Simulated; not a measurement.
**C32H18: a spread of methods and bases**

How do the results and run time of C32H18 respond when the settings are drawn wide?

The runs use an electronic-structure code, Gaussian basis; the settings change from run to run.

### 1 The geometry

The structure was relaxed beforehand with PBE-D4/def2-SVP.

50 atoms, charge 0, spin multiplicity 1.

Atoms are counted from 1 here; the program's logs count them from 0.

Bond lengths: C1–C2 1.226 Å, C1–H33 1.081 Å, C2–C3 1.428 Å, C3–C4 1.418 Å, C3–C32 1.418 Å, C4–C5 1.395 Å, C4–H34 1.100 Å, C5–C6 1.419 Å, C5–H35 1.100 Å, C6–C7 1.426 Å, C6–C31 1.419 Å, C7–C8 1.232 Å, C8–C9 1.426 Å, C9–C10 1.419 Å, C9–C30 1.419 Å, C10–C11 1.394 Å, C10–H36 1.100 Å, C11–C12 1.419 Å and more. Angles: C2–C1–H33 180.0°, C1–C2–C3 180.0°, C2–C3–C4 120.7°, C2–C3–C32 120.7°, C4–C3–C32 118.6°, C3–C4–C5 120.7°, C3–C4–H34 119.1°, C5–C4–H34 120.2°, C4–C5–C6 120.7°, C4–C5–H35 120.2°, C6–C5–H35 119.0°, C5–C6–C7 120.7°, C5–C6–C31 118.5°, C7–C6–C31 120.8°, C6–C7–C8 179.9°, C7–C8–C9 180.0°, C8–C9–C10 120.7°, C8–C9–C30 120.7° and more.

### 2 B3LYP/cc-pVTZ

Set apart from the defaults: density fitting with def2-universal-jkfit.

in.yaml

```yaml
crystal:
  periodic: [false, false, false]
  atoms:
    - {symbol: C, position_ang: [13.859124, -0.198096, -0.076861]}
    - {symbol: C, position_ang: [12.633190, -0.180721, -0.069521]}
    - {symbol: C, position_ang: [11.205793, -0.160281, -0.061116]}
    - {symbol: C, position_ang: [10.464611, -1.369042, -0.079713]}
    - {symbol: C, position_ang: [9.070193, -1.349131, -0.071537]}
    - {symbol: C, position_ang: [8.362511, -0.119543, -0.044385]}
    - {symbol: C, position_ang: [6.936857, -0.099295, -0.036165]}
    - {symbol: C, position_ang: [5.704729, -0.082966, -0.029390]}
    - {symbol: C, position_ang: [4.279063, -0.062957, -0.021344]}
    - {symbol: C, position_ang: [3.560546, -0.064561, 1.202083]}
    - {symbol: C, position_ang: [2.166235, -0.044712, 1.209833]}
    - {symbol: C, position_ang: [1.434187, -0.022166, -0.005394]}
    - {symbol: C, position_ang: [0.008493, -0.001343, 0.002477]}
    - {symbol: C, position_ang: [-1.223614, 0.017042, 0.008458]}
    - {symbol: C, position_ang: [-2.649306, 0.037907, 0.015571]}
    - {symbol: C, position_ang: [-3.392453, -1.170753, 0.021124]}
    - {symbol: C, position_ang: [-4.786758, -1.150282, 0.027907]}
    - {symbol: C, position_ang: [-5.494668, 0.079433, 0.029698]}
    - {symbol: C, position_ang: [-6.920463, 0.100131, 0.036953]}
    - {symbol: C, position_ang: [-8.152221, 0.117692, 0.044457]}
    - {symbol: C, position_ang: [-9.580073, 0.138053, 0.050820]}
    - {symbol: C, position_ang: [-10.296021, 0.161249, 1.274767]}
    - {symbol: C, position_ang: [-11.695442, 0.181228, 1.274750]}
    - {symbol: C, position_ang: [-12.405452, 0.178452, 0.062708]}
    - {symbol: C, position_ang: [-11.706025, 0.155592, -1.155267]}
    - {symbol: C, position_ang: [-10.306676, 0.135535, -1.167061]}
    - {symbol: C, position_ang: [-4.751223, 1.287968, 0.023977]}
    - {symbol: C, position_ang: [-3.356909, 1.267730, 0.016933]}
    - {symbol: C, position_ang: [2.152908, -0.020463, -1.228753]}
    - {symbol: C, position_ang: [3.547207, -0.040702, -1.236648]}
    - {symbol: C, position_ang: [9.105383, 1.089254, -0.025872]}
    - {symbol: C, position_ang: [10.499795, 1.069205, -0.034165]}
    - {symbol: H, position_ang: [14.939950, -0.213707, -0.083188]}
    - {symbol: H, position_ang: [11.004292, -2.326949, -0.100211]}
    - {symbol: H, position_ang: [8.503121, -2.291189, -0.085739]}
    - {symbol: H, position_ang: [4.119380, -0.081917, 2.149086]}
    - {symbol: H, position_ang: [1.617585, -0.046346, 2.162931]}
    - {symbol: H, position_ang: [-2.852620, -2.128912, 0.020570]}
    - {symbol: H, position_ang: [-5.354234, -2.092304, 0.032933]}
    - {symbol: H, position_ang: [-9.735669, 0.163235, 2.221103]}
    - {symbol: H, position_ang: [-12.238940, 0.199569, 2.231889]}
    - {symbol: H, position_ang: [-13.505931, 0.194946, 0.067349]}
    - {symbol: H, position_ang: [-12.257816, 0.154679, -2.107838]}
    - {symbol: H, position_ang: [-9.754487, 0.117847, -2.118025]}
    - {symbol: H, position_ang: [-5.290984, 2.246147, 0.025986]}
    - {symbol: H, position_ang: [-2.789400, 2.209751, 0.013152]}
    - {symbol: H, position_ang: [1.593867, -0.003410, -2.175638]}
    - {symbol: H, position_ang: [4.095654, -0.039332, -2.189870]}
    - {symbol: H, position_ang: [8.565781, 2.047183, -0.004533]}
    - {symbol: H, position_ang: [11.066892, 2.011252, -0.019273]}
basis:
  gaussian: {orbitals: cc-pVTZ, fitting: {mean_field: def2-universal-jkfit}}
hamiltonian: {xc: {name: B3LYP}}
output: {forces: true}
```

Started as:

```console
$ dft run in.yaml --threads 2 --pin off --events-out ev --progress --plain --max-ram 32768MiB --backend cuda --devices 0, --max-vram 18GiB
```

Standard output, shortened:

```text
Functional definition: B3LYP
  name "B3LYP"
  cite "Stephens, Devlin, Chabalowski & Frisch, J. Phys. Chem. 98, 11623 (1994) doi:10.1021/j100096a001"
  cite "Becke, Phys. Rev. A 38, 3098 (1988) doi:10.1103/PhysRevA.38.3098"
  cite "Lee, Yang & Parr, Phys. Rev. B 37, 785 (1988) doi:10.1103/PhysRevB.37.785"
  cite "Vosko, Wilk & Nusair, Can. J. Phys. 58, 1200 (1980) doi:10.1139/p80-159"
[...]
2724 factors; integrals over basis functions are off by at most 9.2e-1 eV
[...]
mean field -33481.98853107 eV, -1230.4403836099 hartree, gradient 4.3e-5 eV, S^2 0.000000; 0 other end points of the search recorded, 0 dependent functions left out
[...]
reference -33481.98926743 eV, -1230.4404106706 hartree; 105, 105 occupied and 1107, 1107 virtual orbitals, 2724 factors
Total energy: -33481.98926743 eV, -1230.4404106706 hartree
Atom 0 at    13.859124    -0.198096    -0.076861 Å, force    -1.589000     0.021707     0.009934 eV/Å
Atom 1 at    12.633190    -0.180721    -0.069521 Å, force     2.061349    -0.028741    -0.012320 eV/Å
Atom 2 at    11.205793    -0.160281    -0.061116 Å, force    -0.458175     0.006580     0.001125 eV/Å
Atom 3 at    10.464611    -1.369042    -0.079713 Å, force     0.040895     0.048252     0.002718 eV/Å
Atom 4 at     9.070193    -1.349131    -0.071537 Å, force    -0.036918     0.050089     0.002134 eV/Å
Atom 5 at     8.362511    -0.119543    -0.044385 Å, force     0.485817    -0.006968    -0.004418 eV/Å
[...]
Atom 34 at     8.503121    -2.291189    -0.085739 Å, force     0.338949     0.543357     0.007537 eV/Å
Atom 35 at     4.119380    -0.081917     2.149086 Å, force    -0.335824     0.010438    -0.545433 eV/Å
Atom 36 at     1.617585    -0.046346     2.162931 Å, force     0.330981     0.001123    -0.549006 eV/Å
Atom 37 at    -2.852620    -2.128912     0.020570 Å, force    -0.325134     0.552331    -0.000741 eV/Å
Atom 38 at    -5.354234    -2.092304     0.032933 Å, force     0.340220     0.543625    -0.004529 eV/Å
Atom 39 at    -9.735669     0.163235     2.221103 Å, force    -0.334844    -0.000603    -0.545496 eV/Å
Atom 40 at   -12.238940     0.199569     2.231889 Å, force     0.314730    -0.011485    -0.558904 eV/Å
Atom 41 at   -13.505931     0.194946     0.067349 Å, force     0.642440    -0.010777    -0.002815 eV/Å
Atom 42 at   -12.257816     0.154679    -2.107838 Å, force     0.319546    -0.002143     0.556613 eV/Å
Atom 43 at    -9.754487     0.117847    -2.118025 Å, force    -0.330698     0.010438     0.548184 eV/Å
Atom 44 at    -5.290984     2.246147     0.025986 Å, force     0.324225    -0.553222    -0.002879 eV/Å
Atom 45 at    -2.789400     2.209751     0.013152 Å, force    -0.340858    -0.542652     0.001181 eV/Å
Atom 46 at     1.593867    -0.003410    -2.175638 Å, force     0.336921    -0.009205     0.545226 eV/Å
Atom 47 at     4.095654    -0.039332    -2.189870 Å, force    -0.329949    -0.000643     0.549391 eV/Å
Atom 48 at     8.565781     2.047183    -0.004533 Å, force     0.322973    -0.552964    -0.013015 eV/Å
Atom 49 at    11.066892     2.011252    -0.019273 Å, force    -0.336645    -0.544315    -0.009453 eV/Å
Dipole moment:    -0.216674     0.003296     0.001235 e Å
```

Wall time 18 s (1 × H100 (card shared with other runs) with 2 threads of AMD EPYC 7R13, shared host); peak host memory 1.6 GiB.

Largest force 2.062 eV/Å, dipole 1.04 D.

### 3 r2SCAN50/def2-TZVPP

Options: density fitting with def2-universal-jkfit.

Edit in.yaml of step 2 so:

```diff
@@ -54,4 +54,5 @@
 basis:
-  gaussian: {orbitals: cc-pVTZ, fitting: {mean_field: def2-universal-jkfit}}
-hamiltonian: {xc: {name: B3LYP}}
+  gaussian: {orbitals: def2-TZVPP, fitting: {mean_field: def2-universal-jkfit}}
+hamiltonian: {xc: {name: r2SCAN50}}
+scf: {omitted_lower_state_checks: [starts]}
 output: {forces: true}
```

The command is unchanged.

Standard output:

```text
Functional definition: r2SCAN50
  name "r2SCAN50"
  cite "Bursch, Neugebauer, Ehlert & Grimme, J. Chem. Phys. 156, 134105 (2022) doi:10.1063/5.0086040"
  cite "Furness, Kaplan, Ning, Perdew & Sun, J. Phys. Chem. Lett. 11, 8208 (2020) doi:10.1021/acs.jpclett.0c02405"
  cite "Furness, Kaplan, Ning, Perdew & Sun, J. Phys. Chem. Lett. 11, 9248 (2020) doi:10.1021/acs.jpclett.0c03077"
  parent r2scan
  parameter a = 0.5
  parameter k0 = 0.174
  parameter k1 = 0.065
  parameter a1 = 4.9479
  exchange = (1 - a)*r2scan_x(k0 = k0, k1 = k1, a1 = a1) + a*exact_x
  correlation = r2scan_c
these checks for a lower state are left out or cut short: starts
2724 factors; integrals over basis functions are off by at most 9.2e-1 eV
mean field evaluation 1: about -33435.6222 eV, gradient 8.8e1 eV
mean field evaluation 2: about -33446.9230 eV, gradient 5.7e1 eV
mean field evaluation 4: about -33454.6241 eV, gradient 6.3e0 eV
mean field evaluation 8: about -33454.7319 eV, gradient 5.6e-1 eV
mean field evaluation 16: about -33454.7325 eV, gradient 7.4e-4 eV
mean field -33454.73253678 eV, -1229.4387442945 hartree, gradient 3.6e-5 eV, S^2 0.000000; 0 other end points of the search recorded, 0 dependent functions left out
the calculation of the forces begins
reference -33454.73255715 eV, -1229.4387450431 hartree; 105, 105 occupied and 1139, 1139 virtual orbitals, 2724 factors
Total energy: -33454.73255715 eV, -1229.4387450431 hartree
Atom 0 at    13.859124    -0.198096    -0.076861 Å, force    -2.722849     0.037598     0.016814 eV/Å
Atom 1 at    12.633190    -0.180721    -0.069521 Å, force     3.130917    -0.043771    -0.018766 eV/Å
Atom 2 at    11.205793    -0.160281    -0.061116 Å, force    -1.104149     0.015824     0.004772 eV/Å
Atom 3 at    10.464611    -1.369042    -0.079713 Å, force    -0.015887     0.441580     0.010712 eV/Å
Atom 4 at     9.070193    -1.349131    -0.071537 Å, force     0.027051     0.442151     0.009421 eV/Å
Atom 5 at     8.362511    -0.119543    -0.044385 Å, force     1.134899    -0.016163    -0.008376 eV/Å
Atom 6 at     6.936857    -0.099295    -0.036165 Å, force    -3.205560     0.039706     0.017244 eV/Å
Atom 7 at     5.704729    -0.082966    -0.029390 Å, force     3.206049    -0.040044    -0.016690 eV/Å
Atom 8 at     4.279063    -0.062957    -0.021344 Å, force    -1.126833     0.016449     0.005705 eV/Å
Atom 9 at     3.560546    -0.064561     1.202083 Å, force    -0.019431     0.003576    -0.441234 eV/Å
Atom 10 at     2.166235    -0.044712     1.209833 Å, force     0.013062     0.003669    -0.441211 eV/Å
Atom 11 at     1.434187    -0.022166    -0.005394 Å, force     1.125053    -0.014931    -0.005611 eV/Å
Atom 12 at     0.008493    -0.001343     0.002477 Å, force    -3.198555     0.048237     0.013926 eV/Å
Atom 13 at    -1.223614     0.017042     0.008458 Å, force     3.200963    -0.048541    -0.014126 eV/Å
Atom 14 at    -2.649306     0.037907     0.015571 Å, force    -1.128636     0.016738     0.002483 eV/Å
Atom 15 at    -3.392453    -1.170753     0.021124 Å, force    -0.007827     0.442946     0.001812 eV/Å
Atom 16 at    -4.786758    -1.150282     0.027907 Å, force     0.025015     0.441409     0.002991 eV/Å
Atom 17 at    -5.494668     0.079433     0.029698 Å, force     1.120371    -0.016627    -0.008795 eV/Å
Atom 18 at    -6.920463     0.100131     0.036953 Å, force    -3.190126     0.045090     0.024179 eV/Å
Atom 19 at    -8.152221     0.117692     0.044457 Å, force     3.188801    -0.045376    -0.023757 eV/Å
Atom 20 at    -9.580073     0.138053     0.050820 Å, force    -1.087167     0.014821     0.005424 eV/Å
Atom 21 at   -10.296021     0.161249     1.274767 Å, force    -0.060855    -0.004571    -0.464554 eV/Å
Atom 22 at   -11.695442     0.181228     1.274750 Å, force     0.171890    -0.005737    -0.353827 eV/Å
Atom 23 at   -12.405452     0.178452     0.062708 Å, force     0.456323    -0.003426    -0.001688 eV/Å
Atom 24 at   -11.706025     0.155592    -1.155267 Å, force     0.174520     0.006339     0.351498 eV/Å
Atom 25 at   -10.306676     0.135535    -1.167061 Å, force    -0.057079     0.005357     0.465078 eV/Å
Atom 26 at    -4.751223     1.287968     0.023977 Å, force     0.012214    -0.442257     0.003901 eV/Å
Atom 27 at    -3.356909     1.267730     0.016933 Å, force    -0.020465    -0.442368     0.003895 eV/Å
Atom 28 at     2.152908    -0.020463    -1.228753 Å, force     0.018306    -0.007286     0.440635 eV/Å
Atom 29 at     3.547207    -0.040702    -1.236648 Å, force    -0.014541    -0.002918     0.441558 eV/Å
Atom 30 at     9.105383     1.089254    -0.025872 Å, force     0.013702    -0.442557    -0.007026 eV/Å
Atom 31 at    10.499795     1.069205    -0.034165 Å, force    -0.028086    -0.440771    -0.005547 eV/Å
Atom 32 at    14.939950    -0.213707    -0.083188 Å, force    -0.977513     0.014443     0.005582 eV/Å
Atom 33 at    11.004292    -2.326949    -0.100211 Å, force    -0.458787     0.810937     0.016215 eV/Å
Atom 34 at     8.503121    -2.291189    -0.085739 Å, force     0.483695     0.796575     0.011369 eV/Å
Atom 35 at     4.119380    -0.081917     2.149086 Å, force    -0.478719     0.015025    -0.800143 eV/Å
Atom 36 at     1.617585    -0.046346     2.162931 Å, force     0.471133     0.001726    -0.805213 eV/Å
Atom 37 at    -2.852620    -2.128912     0.020570 Å, force    -0.462897     0.809890    -0.000707 eV/Å
Atom 38 at    -5.354234    -2.092304     0.032933 Å, force     0.485316     0.797467    -0.005916 eV/Å
Atom 39 at    -9.735669     0.163235     2.221103 Å, force    -0.474517    -0.001255    -0.800449 eV/Å
Atom 40 at   -12.238940     0.199569     2.231889 Å, force     0.467560    -0.016589    -0.821314 eV/Å
Atom 41 at   -13.505931     0.194946     0.067349 Å, force     0.943172    -0.015370    -0.004083 eV/Å
Atom 42 at   -12.257816     0.154679    -2.107838 Å, force     0.474647    -0.002160     0.817754 eV/Å
Atom 43 at    -9.754487     0.117847    -2.118025 Å, force    -0.468132     0.015036     0.804299 eV/Å
Atom 44 at    -5.290984     2.246147     0.025986 Å, force     0.461870    -0.811184    -0.003531 eV/Å
Atom 45 at    -2.789400     2.209751     0.013152 Å, force    -0.486068    -0.796086     0.002078 eV/Å
Atom 46 at     1.593867    -0.003410    -2.175638 Å, force     0.479842    -0.013644     0.799852 eV/Å
Atom 47 at     4.095654    -0.039332    -2.189870 Å, force    -0.470051    -0.001113     0.805694 eV/Å
Atom 48 at     8.565781     2.047183    -0.004533 Å, force     0.460368    -0.810225    -0.018765 eV/Å
Atom 49 at    11.066892     2.011252    -0.019273 Å, force    -0.482006    -0.797615    -0.013561 eV/Å
Dipole moment:    -0.217944     0.003345     0.001234 e Å
Checks for a lower state left out: starts
```

Wall time 18 s (1 × H100 (card shared with other runs) with 2 threads of AMD EPYC 7R13, shared host); peak host memory 1.7 GiB.

Largest force 3.206 eV/Å, dipole 1.05 D.

(Part 1 of 2 ends here.)
